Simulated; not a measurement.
# AlAsH4S: single points with varied inputs

Aim: run AlAsH4S under a spread of inputs, and see what each costs and gives.

Method: the settings change from run to run; program: unnamed code, Gaussian basis.

**1. The relaxed structure**

The structure was relaxed beforehand with PBE0-D4 in a triple-zeta def2 set.

7 atoms, charge 0, spin multiplicity 1.

Atoms are counted from 1 here; the program's logs count them from 0.

Bond lengths: Al1–As2 2.465 Å, Al1–S3 2.427 Å, Al1–H4 1.582 Å, Al1–H5 1.583 Å, As2–S3 2.362 Å, As2–H6 1.524 Å, S3–H7 1.343 Å. Angles: As2–Al1–S3 57.7°, As2–Al1–H4 115.0°, As2–Al1–H5 118.2°, S3–Al1–H4 107.5°, S3–Al1–H5 108.8°, H4–Al1–H5 125.8°, Al1–As2–S3 60.3°, Al1–As2–H6 91.9°, S3–As2–H6 91.6°, Al1–S3–As2 61.9°, Al1–S3–H7 95.0°, As2–S3–H7 97.4°.

Geometry (Å):

```xyz
7
charge 0, multiplicity 1
Al   -0.8516    0.1808   -0.6922
As   -0.3428   -0.3120    1.6685
S     0.9742   -1.2774   -0.0376
H    -1.9783   -0.7249   -1.3353
H    -0.2476    1.4989   -1.3283
H     0.5926    0.8869    1.7707
H     1.9146   -0.3205   -0.0916
```

**2. CAM-B3LYP/cc-pVTZ**

This run has density fitting with def2-universal-jkfit, D3(BJ) dispersion.

Contents of in.yaml:

```yaml
crystal:
  periodic: [false, false, false]
  atoms:
    - {symbol: Al, position_ang: [-0.851610, 0.180804, -0.692204]}
    - {symbol: As, position_ang: [-0.342813, -0.312031, 1.668537]}
    - {symbol: S, position_ang: [0.974180, -1.277365, -0.037603]}
    - {symbol: H, position_ang: [-1.978259, -0.724869, -1.335251]}
    - {symbol: H, position_ang: [-0.247604, 1.498935, -1.328294]}
    - {symbol: H, position_ang: [0.592605, 0.886916, 1.770678]}
    - {symbol: H, position_ang: [1.914599, -0.320491, -0.091563]}
basis:
  gaussian: {orbitals: cc-pVTZ, fitting: {mean_field: def2-universal-jkfit}}
hamiltonian: {xc: {name: CAM-B3LYP}, dispersion: d3bj}
```

Launch:

```sh
> dft run in.yaml --threads 2 --pin off --events-out ev --progress --plain --max-ram 4352MiB
```

The program printed:

```text
Functional definition: CAM-B3LYP
  name "CAM-B3LYP"
  cite "Yanai, Tew & Handy, Chem. Phys. Lett. 393, 51 (2004) doi:10.1016/j.cplett.2004.06.011"
  cite "Iikura, Tsuneda, Yanai & Hirao, J. Chem. Phys. 115, 3540 (2001) doi:10.1063/1.1383587"
  cite "Becke, Phys. Rev. A 38, 3098 (1988) doi:10.1103/PhysRevA.38.3098"
  cite "Lee, Yang & Parr, Phys. Rev. B 37, 785 (1988) doi:10.1103/PhysRevB.37.785"
  cite "Vosko, Wilk & Nusair, Can. J. Phys. 58, 1200 (1980) doi:10.1139/p80-159"
  parameter alpha = 0.19
  parameter beta = 0.46
  parameter omega = 0.33/bohr
  parameter ac = 0.81
  # Exact exchange under (alpha + beta erf(omega r))/r, Becke's under what is left of 1/r.
  exchange = (1 - alpha - beta)*b88_x + beta*b88_x_sr(omega) + alpha*exact_x + beta*exact_x_lr(omega)
  correlation = (1 - ac)*vwn5_c + ac*lyp_c
594 factors; integrals over basis functions are off by at most 1.2e0 eV
594 factors; integrals over basis functions are off by at most 1.4e-5 eV
mean field evaluation 1: about -78344.3976 eV, gradient 1.2e1 eV
mean field evaluation 2: about -78344.8025 eV, gradient 5.7e0 eV
mean field evaluation 4: about -78344.8614 eV, gradient 5.1e-1 eV
mean field evaluation 8: about -78344.8609 eV, gradient 1.0e-2 eV
mean field -78344.86086455 eV, -2879.1205327184 hartree, gradient 4.5e-5 eV, S^2 0.000000; 0 other end points of the search recorded, 0 dependent functions left out
reference -78344.86099372 eV, -2879.1205374651 hartree; 33, 33 occupied and 134, 134 virtual orbitals, 594 factors
Total energy: -78345.03833994 eV, -2879.1270548185 hartree
```

It took 6.5 s on 2 threads of Arm Neoverse N1, shared host; peak memory 0.43 GiB.

**3. B3LYP5/6-31G***

Options: unrestricted orbitals, atoms shaken by 0.08 Å.

Contents of in.yaml:

```yaml
crystal:
  periodic: [false, false, false]
  atoms:
    - {symbol: Al, position_ang: [-0.789475, 0.017028, -0.671822]}
    - {symbol: As, position_ang: [-0.273663, -0.193520, 1.805795]}
    - {symbol: S, position_ang: [1.018360, -1.394265, -0.099722]}
    - {symbol: H, position_ang: [-1.967856, -0.740466, -1.281074]}
    - {symbol: H, position_ang: [-0.239934, 1.540396, -1.384624]}
    - {symbol: H, position_ang: [0.495279, 0.797163, 1.613272]}
    - {symbol: H, position_ang: [1.954675, -0.352833, -0.017752]}
basis:
  gaussian: {orbitals: "6-31G*"}
magnetization: {spin_polarized: true, initial_magnetization: 0}
hamiltonian: {xc: {name: B3LYP5}}
output: {forces: true}
```

Launched as before.

The program printed, shortened:

```text
Functional definition: B3LYP5
  name "B3LYP5"
  cite "Stephens, Devlin, Chabalowski & Frisch, J. Phys. Chem. 98, 11623 (1994) doi:10.1021/j100096a001"
  cite "Becke, Phys. Rev. A 38, 3098 (1988) doi:10.1103/PhysRevA.38.3098"
  cite "Lee, Yang & Parr, Phys. Rev. B 37, 785 (1988) doi:10.1103/PhysRevB.37.785"
  cite "Vosko, Wilk & Nusair, Can. J. Phys. 58, 1200 (1980) doi:10.1139/p80-159"
[...]
790 factors; integrals over basis functions are off by at most 8.8e-4 eV
[...]
mean field -78324.51996391 eV, -2878.3730184072 hartree, gradient 6.8e-5 eV, S^2 0.000000; 1 other end points of the search recorded, 0 dependent functions left out
[...]
reference -78324.52022566 eV, -2878.3730280265 hartree; 33, 33 occupied and 48, 48 virtual orbitals, 790 factors
Total energy: -78324.52022566 eV, -2878.3730280265 hartree
Atom 0 at    -0.789475     0.017028    -0.671822 Å, force     0.621163     2.183526    -0.259792 eV/Å
Atom 1 at    -0.273663    -0.193520     1.805795 Å, force    -5.161604    -7.310981     0.365671 eV/Å
Atom 2 at     1.018360    -1.394265    -0.099722 Å, force     0.673813     1.263182     0.944085 eV/Å
Atom 3 at    -1.967856    -0.740466    -1.281074 Å, force    -0.583145    -0.552564    -0.282068 eV/Å
Atom 4 at    -0.239934     1.540396    -1.384624 Å, force    -0.399291    -1.461520     0.691849 eV/Å
Atom 5 at     0.495279     0.797163     1.613272 Å, force     5.461698     6.876036    -1.174801 eV/Å
Atom 6 at     1.954675    -0.352833    -0.017752 Å, force    -0.612635    -0.997680    -0.284943 eV/Å
Dipole moment:     0.284777     0.086152     0.183157 e Å
```

It took 6.5 s on 2 threads of Arm Neoverse N1, shared host; peak memory 0.37 GiB.

Largest force 8.957 eV/Å, dipole 1.68 D, ⟨S²⟩ 0.000.

**4. CAM-B3LYP/def2-TZVPD**

Options: unrestricted orbitals, atoms shaken by 0.08 Å, a point charge of -1.00 e beside it, the search for lower states set to light.

Contents of in.yaml:

```yaml
crystal:
  periodic: [false, false, false]
  atoms:
    - {symbol: Al, position_ang: [-0.816135, 0.188821, -0.652042]}
    - {symbol: As, position_ang: [-0.302627, -0.464755, 1.593465]}
    - {symbol: S, position_ang: [0.994203, -1.307530, 0.078599]}
    - {symbol: H, position_ang: [-1.842787, -0.544559, -1.300108]}
    - {symbol: H, position_ang: [-0.324072, 1.436364, -1.224152]}
    - {symbol: H, position_ang: [0.649520, 0.710809, 1.762631]}
    - {symbol: H, position_ang: [1.964933, -0.397242, 0.054349]}
basis:
  gaussian: {orbitals: def2-TZVPD, point_charges: [{charge: -1.00, position_ang: [5.464, -0.115, 0.801]}]}
magnetization: {spin_polarized: true, initial_magnetization: 0}
hamiltonian: {xc: {name: CAM-B3LYP}}
scf: {lower_state_search: light}
```

Same command.

The program printed, shortened:

```text
Functional definition: CAM-B3LYP
  name "CAM-B3LYP"
  cite "Yanai, Tew & Handy, Chem. Phys. Lett. 393, 51 (2004) doi:10.1016/j.cplett.2004.06.011"
  cite "Iikura, Tsuneda, Yanai & Hirao, J. Chem. Phys. 115, 3540 (2001) doi:10.1063/1.1383587"
  cite "Becke, Phys. Rev. A 38, 3098 (1988) doi:10.1103/PhysRevA.38.3098"
  cite "Lee, Yang & Parr, Phys. Rev. B 37, 785 (1988) doi:10.1103/PhysRevB.37.785"
  cite "Vosko, Wilk & Nusair, Can. J. Phys. 58, 1200 (1980) doi:10.1139/p80-159"
[...]
  # Exact exchange under (alpha + beta erf(omega r))/r, Becke's under what is left of 1/r.
[...]
1198 factors; their error is unknown
396 factors; integrals over basis functions are off by at most 3.2e-5 eV
[...]
mean field -78343.36234582 eV, -2879.0654631705 hartree, gradient 6.9e-5 eV, S^2 0.000000; 0 other end points of the search recorded, 0 dependent functions left out
reference -78343.36248212 eV, -2879.0654681796 hartree; 33, 33 occupied and 146, 146 virtual orbitals, 1198 factors
Total energy: -78343.36248212 eV, -2879.0654681796 hartree
```

Wall time 19 s (2 threads of Arm Neoverse N1, shared host); peak memory 0.84 GiB.

⟨S²⟩ 0.000.

**5. LC-wPBE/aug-pcseg-2**

Options: atoms shaken by 0.15 Å.

Contents of in.yaml:

```yaml
crystal:
  periodic: [false, false, false]
  atoms:
    - {symbol: Al, position_ang: [-0.611939, 0.293140, -0.751477]}
    - {symbol: As, position_ang: [-0.167147, -0.174188, 1.382639]}
    - {symbol: S, position_ang: [0.821239, -1.383693, 0.109587]}
    - {symbol: H, position_ang: [-2.196653, -0.820648, -1.228162]}
    - {symbol: H, position_ang: [-0.235805, 1.346937, -1.511220]}
    - {symbol: H, position_ang: [0.814165, 0.728595, 1.744694]}
    - {symbol: H, position_ang: [1.778973, -0.117254, -0.175322]}
basis:
  gaussian: {orbitals: aug-pcseg-2}
hamiltonian: {xc: {name: LC-wPBE}}
output: {forces: true}
```

The command is unchanged.

The program printed, shortened:

```text
Functional definition: LC-wPBE
  name "LC-wPBE"
  cite "Vydrov & Scuseria, J. Chem. Phys. 125, 234109 (2006) doi:10.1063/1.2409292"
  cite "Heyd & Scuseria, J. Chem. Phys. 120, 7274 (2004) doi:10.1063/1.1668634"
  cite "Ernzerhof & Perdew, J. Chem. Phys. 109, 3313 (1998) doi:10.1063/1.476928"
  cite "Perdew, Burke & Ernzerhof, Phys. Rev. Lett. 77, 3865 (1996) doi:10.1103/PhysRevLett.77.3865"
  parent pbe
[...]
1322 factors; their error is unknown
618 factors; integrals over basis functions are off by at most 3.2e-5 eV
[...]
mean field -78324.68633814 eV, -2878.3791325473 hartree, gradient 3.2e-5 eV, S^2 0.000000; 0 other end points of the search recorded, 0 dependent functions left out
[...]
reference -78324.68633815 eV, -2878.3791325476 hartree; 33, 33 occupied and 218, 218 virtual orbitals, 1322 factors
Total energy: -78324.68633815 eV, -2878.3791325476 hartree
Atom 0 at    -0.611939     0.293140    -0.751477 Å, force    -4.882017    -4.657481     0.134120 eV/Å
Atom 1 at    -0.167147    -0.174188     1.382639 Å, force    -5.770581     1.007437     5.562926 eV/Å
Atom 2 at     0.821239    -1.383693     0.109587 Å, force     5.965079     0.209730    -4.347777 eV/Å
Atom 3 at    -2.196653    -0.820648    -1.228162 Å, force     2.103892     1.489045     0.528046 eV/Å
Atom 4 at    -0.235805     1.346937    -1.511220 Å, force     1.750951     3.624152    -2.751248 eV/Å
Atom 5 at     0.814165     0.728595     1.744694 Å, force     2.447285     1.894622     0.823401 eV/Å
Atom 6 at     1.778973    -0.117254    -0.175322 Å, force    -1.614610    -3.567505     0.050532 eV/Å
Dipole moment:     0.682157     0.212847     0.088053 e Å
```

Wall time 17 s (2 threads of Arm Neoverse N1, shared host); peak memory 0.63 GiB.

Largest force 8.078 eV/Å, dipole 3.46 D.

**6. PBE0/6-31G***

This run has coordinates scaled by 1.05, high accuracy.

Contents of in.yaml:

```yaml
crystal:
  periodic: [false, false, false]
  atoms:
    - {symbol: Al, position_ang: [-0.894191, 0.189844, -0.726814]}
    - {symbol: As, position_ang: [-0.359953, -0.327633, 1.751964]}
    - {symbol: S, position_ang: [1.022889, -1.341233, -0.039483]}
    - {symbol: H, position_ang: [-2.077172, -0.761112, -1.402014]}
    - {symbol: H, position_ang: [-0.259984, 1.573882, -1.394709]}
    - {symbol: H, position_ang: [0.622235, 0.931261, 1.859212]}
    - {symbol: H, position_ang: [2.010329, -0.336515, -0.096141]}
basis:
  gaussian: {orbitals: "6-31G*"}
hamiltonian: {xc: {name: PBE0}}
accuracy: high
output: {forces: true}
```

Launched as before.

The program printed, shortened:

```text
Functional definition: PBE0
  name "PBE0"
  cite "Adamo & Barone, J. Chem. Phys. 110, 6158 (1999) doi:10.1063/1.478522"
  cite "Perdew, Burke & Ernzerhof, Phys. Rev. Lett. 77, 3865 (1996) doi:10.1103/PhysRevLett.77.3865"
  parent pbe
[...]
1629 factors; integrals over basis functions are off by at most 4.5e-9 eV
[...]
mean field -78316.00471062 eV, -2878.0600886207 hartree, gradient 5.8e-8 eV, S^2 0.000000; 0 other end points of the search recorded, 0 dependent functions left out
[...]
reference -78316.00471358 eV, -2878.0600887296 hartree; 33, 33 occupied and 48, 48 virtual orbitals, 1629 factors
Total energy: -78316.00471358 eV, -2878.0600887296 hartree
Atom 0 at    -0.894191     0.189844    -0.726814 Å, force     0.134763    -0.209375     0.172051 eV/Å
Atom 1 at    -0.359953    -0.327633     1.751964 Å, force     0.817068     0.691862    -1.153300 eV/Å
Atom 2 at     1.022889    -1.341233    -0.039483 Å, force     0.317703     1.597835     0.283106 eV/Å
Atom 3 at    -2.077172    -0.761112    -1.402014 Å, force     0.636059     0.500672     0.359035 eV/Å
Atom 4 at    -0.259984     1.573882    -1.394709 Å, force    -0.302151    -0.731534     0.362936 eV/Å
Atom 5 at     0.622235     0.931261     1.859212 Å, force    -0.614669    -0.812375    -0.100900 eV/Å
Atom 6 at     2.010329    -0.336515    -0.096141 Å, force    -0.988772    -1.037085     0.077071 eV/Å
Dipole moment:     0.213421     0.198867     0.114369 e Å
```

It took 11 s on 2 threads of Arm Neoverse N1, shared host; peak memory 0.37 GiB.

Largest force 1.654 eV/Å, dipole 1.50 D.

**7. PBE0/def2-TZVP**

Set apart from the defaults: D3(BJ) with three-body dispersion.

Contents of in.yaml:

```yaml
crystal:
  periodic: [false, false, false]
  atoms:
    - {symbol: Al, position_ang: [-0.851610, 0.180804, -0.692204]}
    - {symbol: As, position_ang: [-0.342813, -0.312031, 1.668537]}
    - {symbol: S, position_ang: [0.974180, -1.277365, -0.037603]}
    - {symbol: H, position_ang: [-1.978259, -0.724869, -1.335251]}
    - {symbol: H, position_ang: [-0.247604, 1.498935, -1.328294]}
    - {symbol: H, position_ang: [0.592605, 0.886916, 1.770678]}
    - {symbol: H, position_ang: [1.914599, -0.320491, -0.091563]}
basis:
  gaussian: {orbitals: def2-TZVP}
hamiltonian: {xc: {name: PBE0}, dispersion: d3bjatm}
```

The command is unchanged.

The program printed:

```text
Functional definition: PBE0
  name "PBE0"
  cite "Adamo & Barone, J. Chem. Phys. 110, 6158 (1999) doi:10.1063/1.478522"
  cite "Perdew, Burke & Ernzerhof, Phys. Rev. Lett. 77, 3865 (1996) doi:10.1103/PhysRevLett.77.3865"
  parent pbe
  parameter a = 0.25
  parameter kappa = 0.804
  parameter beta = 0.06672455060314922
  exchange = (1 - a)*pbe_x(kappa = kappa, mu = beta*pi^2/3) + a*exact_x
  correlation = pbe_c(beta = beta)
1149 factors; their error is unknown
mean field evaluation 1: about -78324.7794 eV, gradient 1.5e1 eV
mean field evaluation 2: about -78325.1324 eV, gradient 1.1e1 eV
mean field evaluation 4: about -78325.3954 eV, gradient 8.3e-1 eV
mean field evaluation 8: about -78325.6776 eV, gradient 4.0e-1 eV
mean field evaluation 16: about -78325.6777 eV, gradient 5.4e-5 eV
mean field -78325.67774339 eV, -2878.4155660185 hartree, gradient 5.4e-5 eV, S^2 0.000000; 0 other end points of the search recorded, 0 dependent functions left out
reference -78325.67777453 eV, -2878.4155671627 hartree; 33, 33 occupied and 113, 113 virtual orbitals, 1149 factors
Total energy: -78325.85002638 eV, -2878.4218973014 hartree
```

It took 4.7 s on 2 threads of Arm Neoverse N1, shared host; peak memory 0.37 GiB.

**8. SPW92/def2-TZVP**

in.yaml, as its differences from that of step 7:

```diff
@@ -12,2 +12,2 @@
   gaussian: {orbitals: def2-TZVP}
-hamiltonian: {xc: {name: PBE0}, dispersion: d3bjatm}
+hamiltonian: {xc: {name: SPW92}}
```

The command is unchanged.

The program printed:

```text
Functional definition: SPW92
  name "SPW92"
  cite "Dirac, Proc. Camb. Phil. Soc. 26, 376 (1930) doi:10.1017/S0305004100016108"
  cite "Slater, Phys. Rev. 81, 385 (1951) doi:10.1103/PhysRev.81.385"
  cite "Perdew & Wang, Phys. Rev. B 45, 13244 (1992) doi:10.1103/PhysRevB.45.13244"
  exchange = slater_x
  correlation = pw_c
1069 factors; their error is unknown
mean field evaluation 1: about -78182.0724 eV, gradient 2.6e1 eV
mean field evaluation 2: about -78182.2895 eV, gradient 2.6e1 eV
mean field evaluation 4: about -78183.7527 eV, gradient 2.7e0 eV
mean field evaluation 8: about -78183.7754 eV, gradient 6.9e-2 eV
mean field evaluation 16: about -78183.7648 eV, gradient 2.5e-5 eV
mean field -78183.76480848 eV, -2873.2003618525 hartree, gradient 2.5e-5 eV, S^2 0.000000; 0 other end points of the search recorded, 0 dependent functions left out
reference -78183.76484762 eV, -2873.2003632910 hartree; 33, 33 occupied and 113, 113 virtual orbitals, 1069 factors
Total energy: -78183.76484762 eV, -2873.2003632910 hartree
```

Wall time 1.9 s (2 threads of Arm Neoverse N1, shared host); peak memory 0.37 GiB.

**9. PBEsol/def2-TZVPD**

Options: D4 dispersion.

in.yaml, as its differences from that of step 8:

```diff
@@ -11,3 +11,4 @@
 basis:
-  gaussian: {orbitals: def2-TZVP}
-hamiltonian: {xc: {name: SPW92}}
+  gaussian: {orbitals: def2-TZVPD}
+hamiltonian: {xc: {name: PBEsol}, dispersion: d4}
+output: {forces: true}
```

The command is unchanged.

The program printed, shortened:

```text
Functional definition: PBEsol
  name "PBEsol"
  cite "Perdew et al., Phys. Rev. Lett. 100, 136406 (2008) doi:10.1103/PhysRevLett.100.136406"
  cite "Perdew, Burke & Ernzerhof, Phys. Rev. Lett. 77, 3865 (1996) doi:10.1103/PhysRevLett.77.3865"
  parent pbesol
[...]
1168 factors; their error is unknown
[...]
mean field -78249.13823019 eV, -2875.6027907887 hartree, gradient 5.1e-5 eV, S^2 0.000000; 0 other end points of the search recorded, 0 dependent functions left out
[...]
reference -78249.13828809 eV, -2875.6027929165 hartree; 33, 33 occupied and 146, 146 virtual orbitals, 1168 factors
Total energy: -78249.19855799 eV, -2875.6050077944 hartree
Atom 0 at    -0.851610     0.180804    -0.692204 Å, force     0.040067     0.012010     0.096017 eV/Å
Atom 1 at    -0.342813    -0.312031     1.668537 Å, force    -0.134849    -0.188212     0.050043 eV/Å
Atom 2 at     0.974180    -1.277365    -0.037603 Å, force    -0.240932    -0.275478    -0.000650 eV/Å
Atom 3 at    -1.978259    -0.724869    -1.335251 Å, force    -0.108999    -0.118298    -0.058611 eV/Å
Atom 4 at    -0.247604     1.498935    -1.328294 Å, force     0.080289     0.134456    -0.067124 eV/Å
Atom 5 at     0.592605     0.886916     1.770678 Å, force     0.130222     0.169167    -0.006818 eV/Å
Atom 6 at     1.914599    -0.320491    -0.091563 Å, force     0.234203     0.266356    -0.012857 eV/Å
Dipole moment:     0.264879     0.072063     0.129547 e Å
```

It took 7 s on 2 threads of Arm Neoverse N1, shared host; peak memory 0.37 GiB.

Largest force 0.366 eV/Å, dipole 1.46 D.

**10. RPBE/6-31G***

This run has charge -1, multiplicity 2, atoms shaken by 0.03 Å.

Contents of in.yaml:

```yaml
crystal:
  periodic: [false, false, false]
  atoms:
    - {symbol: Al, position_ang: [-0.871633, 0.197915, -0.745557]}
    - {symbol: As, position_ang: [-0.351551, -0.300552, 1.667914]}
    - {symbol: S, position_ang: [0.991295, -1.202409, -0.080608]}
    - {symbol: H, position_ang: [-1.997417, -0.699371, -1.383800]}
    - {symbol: H, position_ang: [-0.216245, 1.513261, -1.320196]}
    - {symbol: H, position_ang: [0.673766, 0.884679, 1.779859]}
    - {symbol: H, position_ang: [1.881099, -0.335567, -0.101705]}
basis:
  gaussian: {orbitals: "6-31G*"}
total_charge: -1
magnetization: {spin_polarized: true, initial_magnetization: 1}
hamiltonian: {xc: {name: RPBE}}
output: {forces: true}
```

Same command.

The program printed, shortened:

```text
Functional definition: RPBE
  name "RPBE"
  cite "Hammer, Hansen & Nørskov, Phys. Rev. B 59, 7413 (1999) doi:10.1103/PhysRevB.59.7413"
  cite "Perdew, Burke & Ernzerhof, Phys. Rev. Lett. 77, 3865 (1996) doi:10.1103/PhysRevLett.77.3865"
[...]
969 factors; their error is unknown
[...]
mean field -78325.71294669 eV, -2878.4168597156 hartree, gradient 2.6e-5 eV, S^2 0.751827; 2 other end points of the search recorded, 0 dependent functions left out
[...]
reference -78325.71298906 eV, -2878.4168612728 hartree; 34, 33 occupied and 47, 48 virtual orbitals, 969 factors
Total energy: -78325.71298906 eV, -2878.4168612728 hartree
Atom 0 at    -0.871633     0.197915    -0.745557 Å, force     0.515740    -0.217442     1.467404 eV/Å
Atom 1 at    -0.351551    -0.300552     1.667914 Å, force    -2.494144     1.628172     2.632281 eV/Å
Atom 2 at     0.991295    -1.202409    -0.080608 Å, force    -0.481502    -4.316574    -2.773413 eV/Å
Atom 3 at    -1.997417    -0.699371    -1.383800 Å, force    -0.427903    -0.217919    -0.458201 eV/Å
Atom 4 at    -0.216245     1.513261    -1.320196 Å, force     0.075030     0.487063    -0.495988 eV/Å
Atom 5 at     0.673766     0.884679     1.779859 Å, force    -0.081867    -0.142208    -0.147755 eV/Å
Atom 6 at     1.881099    -0.335567    -0.101705 Å, force     2.894645     2.778908    -0.224328 eV/Å
Dipole moment:     0.389540    -0.021626     0.081796 e Å
```

Run time: 6 s. Hardware: 2 threads of Arm Neoverse N1, shared host; peak memory 0.37 GiB.

Largest force 5.153 eV/Å, ⟨S²⟩ 0.752.

**11. All runs side by side**

```
               level  charge  multiplicity              geometry  functions  energy (eV)   time
   CAM-B3LYP/cc-pVTZ       0             1               relaxed        167   -78345.038  6.5 s
       B3LYP5/6-31G*       0             1                shaken         81   -78324.520  6.5 s
CAM-B3LYP/def2-TZVPD       0             1  shaken, point charge        179   -78343.362   19 s
 LC-wPBE/aug-pcseg-2       0             1                shaken        251   -78324.686   17 s
         PBE0/6-31G*       0             1                scaled         81   -78316.005   11 s
      PBE0/def2-TZVP       0             1               relaxed        146   -78325.850  4.7 s
     SPW92/def2-TZVP       0             1               relaxed        146   -78183.765  1.9 s
   PBEsol/def2-TZVPD       0             1               relaxed        179   -78249.199    7 s
         RPBE/6-31G*      -1             2                shaken         81   -78325.713    6 s
```

**12. Outcome**

| quantity | value |
| --- | --- |
| runs | 9 |
| quickest | SPW92/def2-TZVP, 1.9 s |
| slowest | CAM-B3LYP/def2-TZVPD, 19 s |
| spread of total energies, same state and geometry | 161.3 eV |

In words: Run time spans a factor of 10, from SPW92/def2-TZVP to CAM-B3LYP/def2-TZVPD. The jobs differ in tasks and options as well as level. Total energies at one charge and spin differ by 161 eV between levels, so only differences within one level mean anything. At the PBE0-D4/def2-TZVP geometry and in the same state, runs without warnings or point charges leave forces up to 0.37 eV/Å (PBEsol/def2-TZVPD), against 9.0 eV/Å where the atoms were moved.
